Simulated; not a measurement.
# AlGaAs2: sliding across a plane, part 2 of 3

The task, for AlGaAs2: slide the crystal rigidly across a (0 1 -1) plane.

DFT LDA, scalar-relativistic, plane waves, PAW. Earlier steps stand in the parts before.

## 7. At f = 0.500

input.yaml reads:

```yaml
crystal:
  lattice:
    - [2.0056614335, -3.4739075056, 0.0]
    - [2.0056614335, -1.1579691685, -6.5458783057]
    - [11.0311378843, 2.8949229213, -3.2729391529]
  atoms:
    - { symbol: Al, position: [0.33301184, -0.11382812, 0.22910296] }
    - { symbol: Al, position: [0.6663451733, -0.2804947867, 0.5624362933] }
    - { symbol: Al, position: [0.9996785067, -0.4471614533, 0.8957696267] }
    - { symbol: Ga, position: [0.6668386, 0.468333325, 0.06255965] }
    - { symbol: Ga, position: [0.0001719333, 0.3016666583, 0.3958929833] }
    - { symbol: Ga, position: [0.3335052667, 0.1349999917, 0.7292263167] }
    - { symbol: As, position: [0.1664589867, 0.1567349067, 0.9374647467] }
    - { symbol: As, position: [0.49979232, 0.49006824, 0.27079808] }
    - { symbol: As, position: [0.8331256533, 0.3234015733, 0.6041314133] }
    - { symbol: As, position: [0.8336919067, 0.0720567217, 0.1042729767] }
    - { symbol: As, position: [0.16702524, -0.094609945, 0.43760631] }
    - { symbol: As, position: [0.5003585733, -0.2612766117, 0.7709396433] }
basis:
  ecutwfc: 420
kpoints:
  mp_grid: { grid: [7, 4, 3] }
hamiltonian:
  xc: lda
scf:
  occupations: { method: gaussian, width: 0.05 }
output:
  forces: true
  stress: true
  eigenvalues: true
```

Command:

```bash
> dft run input.yaml --threads 2 --pin off --max-ram 5120MiB --backend cpu --events-out ev --progress --plain --runs-dir out
```

Output, cut to the lines that bear on the results:

```text
Warning: RAYON_NUM_THREADS=2 ignored (pool sized by the plan → 2); use --threads N
[...]
Pseudopotentials: kind: paw
Pseudopotential: Al, paw, valence charge 3, recommended cutoff 420 eV (normal), Al.paw
Pseudopotential: Ga, paw, valence charge 13, recommended cutoff 420 eV (normal), Ga.paw
Pseudopotential: As, paw, valence charge 15, recommended cutoff 420 eV (normal), As.paw
Functional definition: SPW92
[...]
Crystal: 12 atoms, lattice volume = 273.650 Å³
[...]
  atom   5  Ga     0.08053884    -0.04180534     0.02687317
  atom   6  Ga    -0.10345530     0.33892377     0.14078101
  atom   7  As    -4.01154718    -7.68339765     0.04123465
  atom   8  As    -0.27820062     0.24682991    -0.01838916
[...]
--- Stress (GPa, compression-positive) ---
        4.416763       6.963860      -0.498648
        6.963860      10.951629       0.443843
       -0.498648       0.443843      -0.884338
  P = ⅓ Tr σ = 4.8280 GPa (48.280 kbar)
--- Band table (eV; the first three rows and the last of 43) ---
[...]
```

It took 46 s on 2 threads of Arm Neoverse V2, shared host; peak memory 0.96 GiB.

## 8. f = 0.667

input.yaml reads:

```yaml
crystal:
  lattice:
    - [2.0056614335, -3.4739075056, 0.0]
    - [2.0056614335, -1.1579691685, -6.5458783057]
    - [11.3654816452, 2.701889461, -4.3641370664]
  atoms:
    - { symbol: Al, position: [0.33301184, -0.1520195834, 0.22910296] }
    - { symbol: Al, position: [0.6663451733, -0.3742529168, 0.5624362933] }
    - { symbol: Al, position: [0.9996785067, -0.5964862501, 0.8957696267] }
    - { symbol: Ga, position: [0.6668386, 0.4579046313, 0.06255965] }
    - { symbol: Ga, position: [0.0001719333, 0.235671298, 0.3958929833] }
    - { symbol: Ga, position: [0.3335052667, 0.0134379647, 0.7292263167] }
    - { symbol: As, position: [0.1664589867, 0.0004595334, 0.9374647467] }
    - { symbol: As, position: [0.49979232, 0.4449262001, 0.27079808] }
    - { symbol: As, position: [0.8331256533, 0.2226928667, 0.6041314133] }
    - { symbol: As, position: [0.8336919067, 0.0546744165, 0.1042729767] }
    - { symbol: As, position: [0.16702524, -0.1675589169, 0.43760631] }
    - { symbol: As, position: [0.5003585733, -0.3897922502, 0.7709396433] }
basis:
  ecutwfc: 420
kpoints:
  mp_grid: { grid: [7, 4, 3] }
hamiltonian:
  xc: lda
scf:
  occupations: { method: gaussian, width: 0.05 }
output:
  forces: true
  stress: true
  eigenvalues: true
```

Command:

```bash
> dft run input.yaml --threads 2 --pin off --max-ram 5120MiB --backend cpu --events-out ev --progress --plain --runs-dir out
```

Output, cut to the lines that bear on the results:

```text
[...]
SCF converged after 8 iterations
Free energy (F): -41302.406868 eV
[...]
E sigma→0 (E₀):  -41302.405457 eV
Entropy (-TS):   -0.002821 eV (-0.235 meV/atom)
Fermi energy:    7.478377 eV
[...]
--- Forces (eV/Å), atoms counted from 1 ---
  atom   1  Al     0.06673789     0.06634191     0.19249775
  atom   2  Al    -0.01187072     0.02106444     0.02666314
  atom   3  Al    -1.39276321    -1.83285353    -0.23833729
[...]
  atom   5  Ga     0.02714421     0.04683962     0.08419252
  atom   6  Ga    -0.57396708     0.25470759     0.17220229
  atom   7  As     0.19439577    -1.55203458     0.72474443
  atom   8  As    -0.12932260     0.07322729     0.28157678
[...]
--- Stress (GPa, compression-positive) ---
        1.107829       1.697163      -0.029640
        1.697163       0.797599       0.630048
       -0.029641       0.630048       0.367736
  P = ⅓ Tr σ = 0.7577 GPa (7.577 kbar)
--- Band table (eV; the first three rows and the last of 43) ---
[...]
```

Run time: 42 s. Hardware: 2 threads of Arm Neoverse V2, shared host; peak memory 0.95 GiB.

## 9. f = 0.833

input.yaml reads:

```yaml
crystal:
  lattice:
    - [2.0056614335, -3.4739075056, 0.0]
    - [2.0056614335, -1.1579691685, -6.5458783057]
    - [11.69962484, 2.5089717975, -5.4546803921]
  atoms:
    - { symbol: Al, position: [0.33301184, -0.1901881366, 0.22910296] }
    - { symbol: Al, position: [0.6663451733, -0.4679548032, 0.5624362933] }
    - { symbol: Al, position: [0.9996785067, -0.7457214699, 0.8957696267] }
    - { symbol: Ga, position: [0.6668386, 0.4474821937, 0.06255965] }
    - { symbol: Ga, position: [0.0001719333, 0.169715527, 0.3958929833] }
    - { symbol: Ga, position: [0.3335052667, -0.1080511397, 0.7292263167] }
    - { symbol: As, position: [0.1664589867, -0.1557220934, 0.9374647467] }
    - { symbol: As, position: [0.49979232, 0.3998112399, 0.27079808] }
    - { symbol: As, position: [0.8331256533, 0.1220445733, 0.6041314133] }
    - { symbol: As, position: [0.8336919067, 0.0373025385, 0.1042729767] }
    - { symbol: As, position: [0.16702524, -0.2404641281, 0.43760631] }
    - { symbol: As, position: [0.5003585733, -0.5182307948, 0.7709396433] }
basis:
  ecutwfc: 420
kpoints:
  mp_grid: { grid: [7, 4, 3] }
hamiltonian:
  xc: lda
scf:
  occupations: { method: gaussian, width: 0.05 }
output:
  forces: true
  stress: true
  eigenvalues: true
```

Command:

```bash
> dft run input.yaml --threads 2 --pin off --max-ram 5120MiB --backend cpu --events-out ev --progress --plain --runs-dir out
```

Output, cut to the lines that bear on the results:

```text
[...]
SCF converged after 8 iterations
Free energy (F): -41303.814754 eV
[...]
E sigma→0 (E₀):  -41303.813058 eV
Entropy (-TS):   -0.003392 eV (-0.283 meV/atom)
Fermi energy:    7.495200 eV
[...]
--- Forces (eV/Å), atoms counted from 1 ---
  atom   1  Al     0.21486649     0.23761688     0.18526753
  atom   2  Al    -0.03839071     0.03971069     0.25339264
  atom   3  Al    -2.55678002    -1.93770545     0.07285589
[...]
  atom   5  Ga     0.14944850     0.14699177    -0.17004153
  atom   6  Ga     0.23375352     0.17173717    -0.22117329
  atom   7  As    -0.31796181    -0.23721650     2.40777477
  atom   8  As     0.07551072    -0.11251927    -0.08481792
[...]
--- Stress (GPa, compression-positive) ---
        1.415692       2.283293      -1.766433
        2.283293      -0.906150      -0.827975
       -1.766433      -0.827975      -2.263701
  P = ⅓ Tr σ = -0.5847 GPa (-5.847 kbar)
--- Band table (eV; the first three rows and the last of 43) ---
[...]
```

It took 46 s on 2 threads of Arm Neoverse V2, shared host; peak memory 0.95 GiB.

## 10. At f = 0.083

input.yaml reads:

```yaml
crystal:
  lattice:
    - [2.0056614335, -3.4739075056, 0.0]
    - [2.0056614335, -1.1579691685, -6.5458783057]
    - [10.1953787649, 3.3774486739, -0.5452716629]
  atoms:
    - { symbol: Al, position: [0.33301184, -0.0183609166, 0.22910296] }
    - { symbol: Al, position: [0.6663451733, -0.0461275832, 0.5624362933] }
    - { symbol: Al, position: [0.9996785067, -0.0738942499, 0.8957696267] }
    - { symbol: Ga, position: [0.6668386, 0.4944019312, 0.06255965] }
    - { symbol: Ga, position: [0.0001719333, 0.4666352645, 0.3958929833] }
    - { symbol: Ga, position: [0.3335052667, 0.4388685978, 0.7292263167] }
    - { symbol: As, position: [0.1664589867, 0.5473764666, 0.9374647467] }
    - { symbol: As, position: [0.49979232, 0.6029097999, 0.27079808] }
    - { symbol: As, position: [0.8331256533, 0.5751431333, 0.6041314133] }
    - { symbol: As, position: [0.8336919067, 0.115507271, 0.1042729767] }
    - { symbol: As, position: [0.16702524, 0.0877406044, 0.43760631] }
    - { symbol: As, position: [0.5003585733, 0.0599739377, 0.7709396433] }
basis:
  ecutwfc: 420
kpoints:
  mp_grid: { grid: [7, 4, 3] }
hamiltonian:
  xc: lda
scf:
  occupations: { method: gaussian, width: 0.05 }
output:
  forces: true
  stress: true
  eigenvalues: true
```

Command:

```bash
> dft run input.yaml --threads 2 --pin off --max-ram 5120MiB --backend cpu --events-out ev --progress --plain --runs-dir out
```

Output, cut to the lines that bear on the results:

```text
[...]
SCF converged after 8 iterations
Free energy (F): -41305.498337 eV
[...]
E sigma→0 (E₀):  -41305.498307 eV
Entropy (-TS):   -0.000058 eV (-0.005 meV/atom)
Fermi energy:    7.222933 eV
[...]
--- Forces (eV/Å), atoms counted from 1 ---
  atom   1  Al    -0.12235431    -0.14314341    -0.15236057
  atom   2  Al    -0.02652385    -0.04434885    -0.12605740
  atom   3  Al     0.50241740     0.10905371    -0.74101434
[...]
  atom   5  Ga    -0.08036791    -0.07273559     0.20647919
  atom   6  Ga    -0.20362119    -0.09438614     0.19816534
  atom   7  As     0.38339426    -1.87866931    -1.19547249
  atom   8  As    -0.08382334     0.03491126     0.01132832
[...]
--- Stress (GPa, compression-positive) ---
       -3.631695      -0.137839       1.607199
       -0.137839       0.245501       1.329697
        1.607199       1.329697      -1.415881
  P = ⅓ Tr σ = -1.6007 GPa (-16.007 kbar)
--- Band table (eV; the first three rows and the last of 43) ---
[...]
```

It took 43 s on 2 threads of Arm Neoverse V2, shared host; peak memory 0.94 GiB.

## 11. Point f = 0.250

input.yaml reads:

```yaml
crystal:
  lattice:
    - [2.0056614335, -3.4739075056, 0.0]
    - [2.0056614335, -1.1579691685, -6.5458783057]
    - [10.5297225259, 3.1844152135, -1.6364695764]
  atoms:
    - { symbol: Al, position: [0.33301184, -0.05655238, 0.22910296] }
    - { symbol: Al, position: [0.6663451733, -0.1398857133, 0.5624362933] }
    - { symbol: Al, position: [0.9996785067, -0.2232190467, 0.8957696267] }
    - { symbol: Ga, position: [0.6668386, 0.4839732375, 0.06255965] }
    - { symbol: Ga, position: [0.0001719333, 0.4006399042, 0.3958929833] }
    - { symbol: Ga, position: [0.3335052667, 0.3173065708, 0.7292263167] }
    - { symbol: As, position: [0.1664589867, 0.3911010933, 0.9374647467] }
    - { symbol: As, position: [0.49979232, 0.55776776, 0.27079808] }
    - { symbol: As, position: [0.8331256533, 0.4744344267, 0.6041314133] }
    - { symbol: As, position: [0.8336919067, 0.0981249658, 0.1042729767] }
    - { symbol: As, position: [0.16702524, 0.0147916325, 0.43760631] }
    - { symbol: As, position: [0.5003585733, -0.0685417008, 0.7709396433] }
basis:
  ecutwfc: 420
kpoints:
  mp_grid: { grid: [7, 4, 3] }
hamiltonian:
  xc: lda
scf:
  occupations: { method: gaussian, width: 0.05 }
output:
  forces: true
  stress: true
  eigenvalues: true
```

Command:

```bash
> dft run input.yaml --threads 2 --pin off --max-ram 5120MiB --backend cpu --events-out ev --progress --plain --runs-dir out
```

Output, cut to the lines that bear on the results:

```text
Warning: RAYON_NUM_THREADS=2 ignored (pool sized by the plan → 2); use --threads N
[...]
[... 5 set-up lines as earlier in the session ...]
[...]
Crystal: 12 atoms, lattice volume = 273.650 Å³
[...]
  atom   5  Ga    -0.00371532    -0.02865967     0.27131834
  atom   6  Ga    -0.43724193    -0.14937931     0.09846759
  atom   7  As     0.14847799    -2.84374049     0.02741431
  atom   8  As     0.00003485     0.09279689    -0.08696952
[...]
--- Stress (GPa, compression-positive) ---
       -2.051146       1.295167       1.270684
        1.295167       1.722774       0.244221
        1.270684       0.244221       0.509342
  P = ⅓ Tr σ = 0.0603 GPa (0.603 kbar)
--- Band table (eV; the first three rows and the last of 43) ---
[...]
```

It took 48 s on 2 threads of Arm Neoverse V2, shared host; peak memory 0.94 GiB.

## 12. f = 0.417

input.yaml reads:

```yaml
crystal:
  lattice:
    - [2.0056614335, -3.4739075056, 0.0]
    - [2.0056614335, -1.1579691685, -6.5458783057]
    - [10.8640662868, 2.9913817531, -2.72766749]
  atoms:
    - { symbol: Al, position: [0.33301184, -0.0947438434, 0.22910296] }
    - { symbol: Al, position: [0.6663451733, -0.2336438434, 0.5624362933] }
    - { symbol: Al, position: [0.9996785067, -0.3725438434, 0.8957696267] }
    - { symbol: Ga, position: [0.6668386, 0.4735445438, 0.06255965] }
    - { symbol: Ga, position: [0.0001719333, 0.3346445438, 0.3958929833] }
    - { symbol: Ga, position: [0.3335052667, 0.1957445438, 0.7292263167] }
    - { symbol: As, position: [0.1664589867, 0.2348257201, 0.9374647467] }
    - { symbol: As, position: [0.49979232, 0.5126257201, 0.27079808] }
    - { symbol: As, position: [0.8331256533, 0.3737257201, 0.6041314133] }
    - { symbol: As, position: [0.8336919067, 0.0807426606, 0.1042729767] }
    - { symbol: As, position: [0.16702524, -0.0581573394, 0.43760631] }
    - { symbol: As, position: [0.5003585733, -0.1970573394, 0.7709396433] }
basis:
  ecutwfc: 420
kpoints:
  mp_grid: { grid: [7, 4, 3] }
hamiltonian:
  xc: lda
scf:
  occupations: { method: gaussian, width: 0.05 }
output:
  forces: true
  stress: true
  eigenvalues: true
```

Command:

```bash
> dft run input.yaml --threads 2 --pin off --max-ram 5120MiB --backend cpu --events-out ev --progress --plain --runs-dir out
```

Output, cut to the lines that bear on the results:

```text
Warning: RAYON_NUM_THREADS=2 ignored (pool sized by the plan → 2); use --threads N
[...]
[... 5 set-up lines as earlier in the session ...]
[...]
Crystal: 12 atoms, lattice volume = 273.650 Å³
[...]
  atom   5  Ga     0.07783304    -0.01406121    -0.04614580
  atom   6  Ga    -0.09798975     0.20392255     0.05698948
  atom   7  As    -2.59609916    -5.53148560    -0.88509009
  atom   8  As     0.10782548     0.29339722    -0.04355158
[...]
--- Stress (GPa, compression-positive) ---
        2.802609       4.419223       1.106413
        4.419224       7.333105       1.705684
        1.106413       1.705684       0.541295
  P = ⅓ Tr σ = 3.5590 GPa (35.590 kbar)
--- Band table (eV; the first three rows and the last of 43) ---
[...]
```

Run time: 50 s. Hardware: 2 threads of Arm Neoverse V2, shared host; peak memory 0.96 GiB.

## 13. Variant: occupations.method tetrahedron_uncorrected, width left out

Changes to input.yaml since step 12:

```diff
@@ -25,6 +25,6 @@
 scf:
-  occupations: { method: gaussian, width: 0.05 }
+  occupations: { method: tetrahedron_uncorrected }
 output:
   forces: true
+  eigenvalues: true
   stress: true
-  eigenvalues: true
```

Command:

```bash
> dft run input.yaml --threads 2 --pin off --max-ram 5120MiB --backend cpu --events-out ev --progress --plain --runs-dir out
```

Output, cut to the lines that bear on the results:

```text
Warning: RAYON_NUM_THREADS=2 ignored (pool sized by the plan → 2); use --threads N
band count auto-derived: 84 (N_el = 138.0; filled up to band 69; 83 by the electrons, moments and atoms)
[...]
[... 3 set-up lines as earlier in the session ...]
[...]
  atom   5  Ga     0.09678923    -0.00684517    -0.04567591
  atom   6  Ga    -0.07515463     0.20824422     0.05166847
  atom   7  As    -2.55821198    -5.56800112    -0.88447764
  atom   8  As     0.08570020     0.29794279    -0.05893679
[...]
--- Stress (GPa, compression-positive) ---
        2.802582       4.320722       1.030043
        4.320722       7.544670       1.660234
        1.030044       1.660234       0.483508
  P = ⅓ Tr σ = 3.6103 GPa (36.103 kbar)
--- Band table (eV; the first three rows and the last of 43) ---
[...]
```

It took 57 s on 2 threads of Arm Neoverse V2, shared host; peak memory 0.95 GiB.

| run | ending | energy change | pressure (GPa) | gap (eV) | force (eV/Å) | cycles | time |
| --- | --- | --- | --- | --- | --- | --- | --- |
| step 12 | converged | 0 | 3.6 | 0.00 | 6.17 | 10 | 50 s |
| variant | converged | +1.3 meV/atom (σ→0) | 3.6 | 0.00 | 6.19 | 12 | 57 s |

Changing the smearing moves the energy by +1.3 meV/atom (σ→0 values). Cost: 12 SCF cycles against 10.

(Part 2 of 3 ends here.)
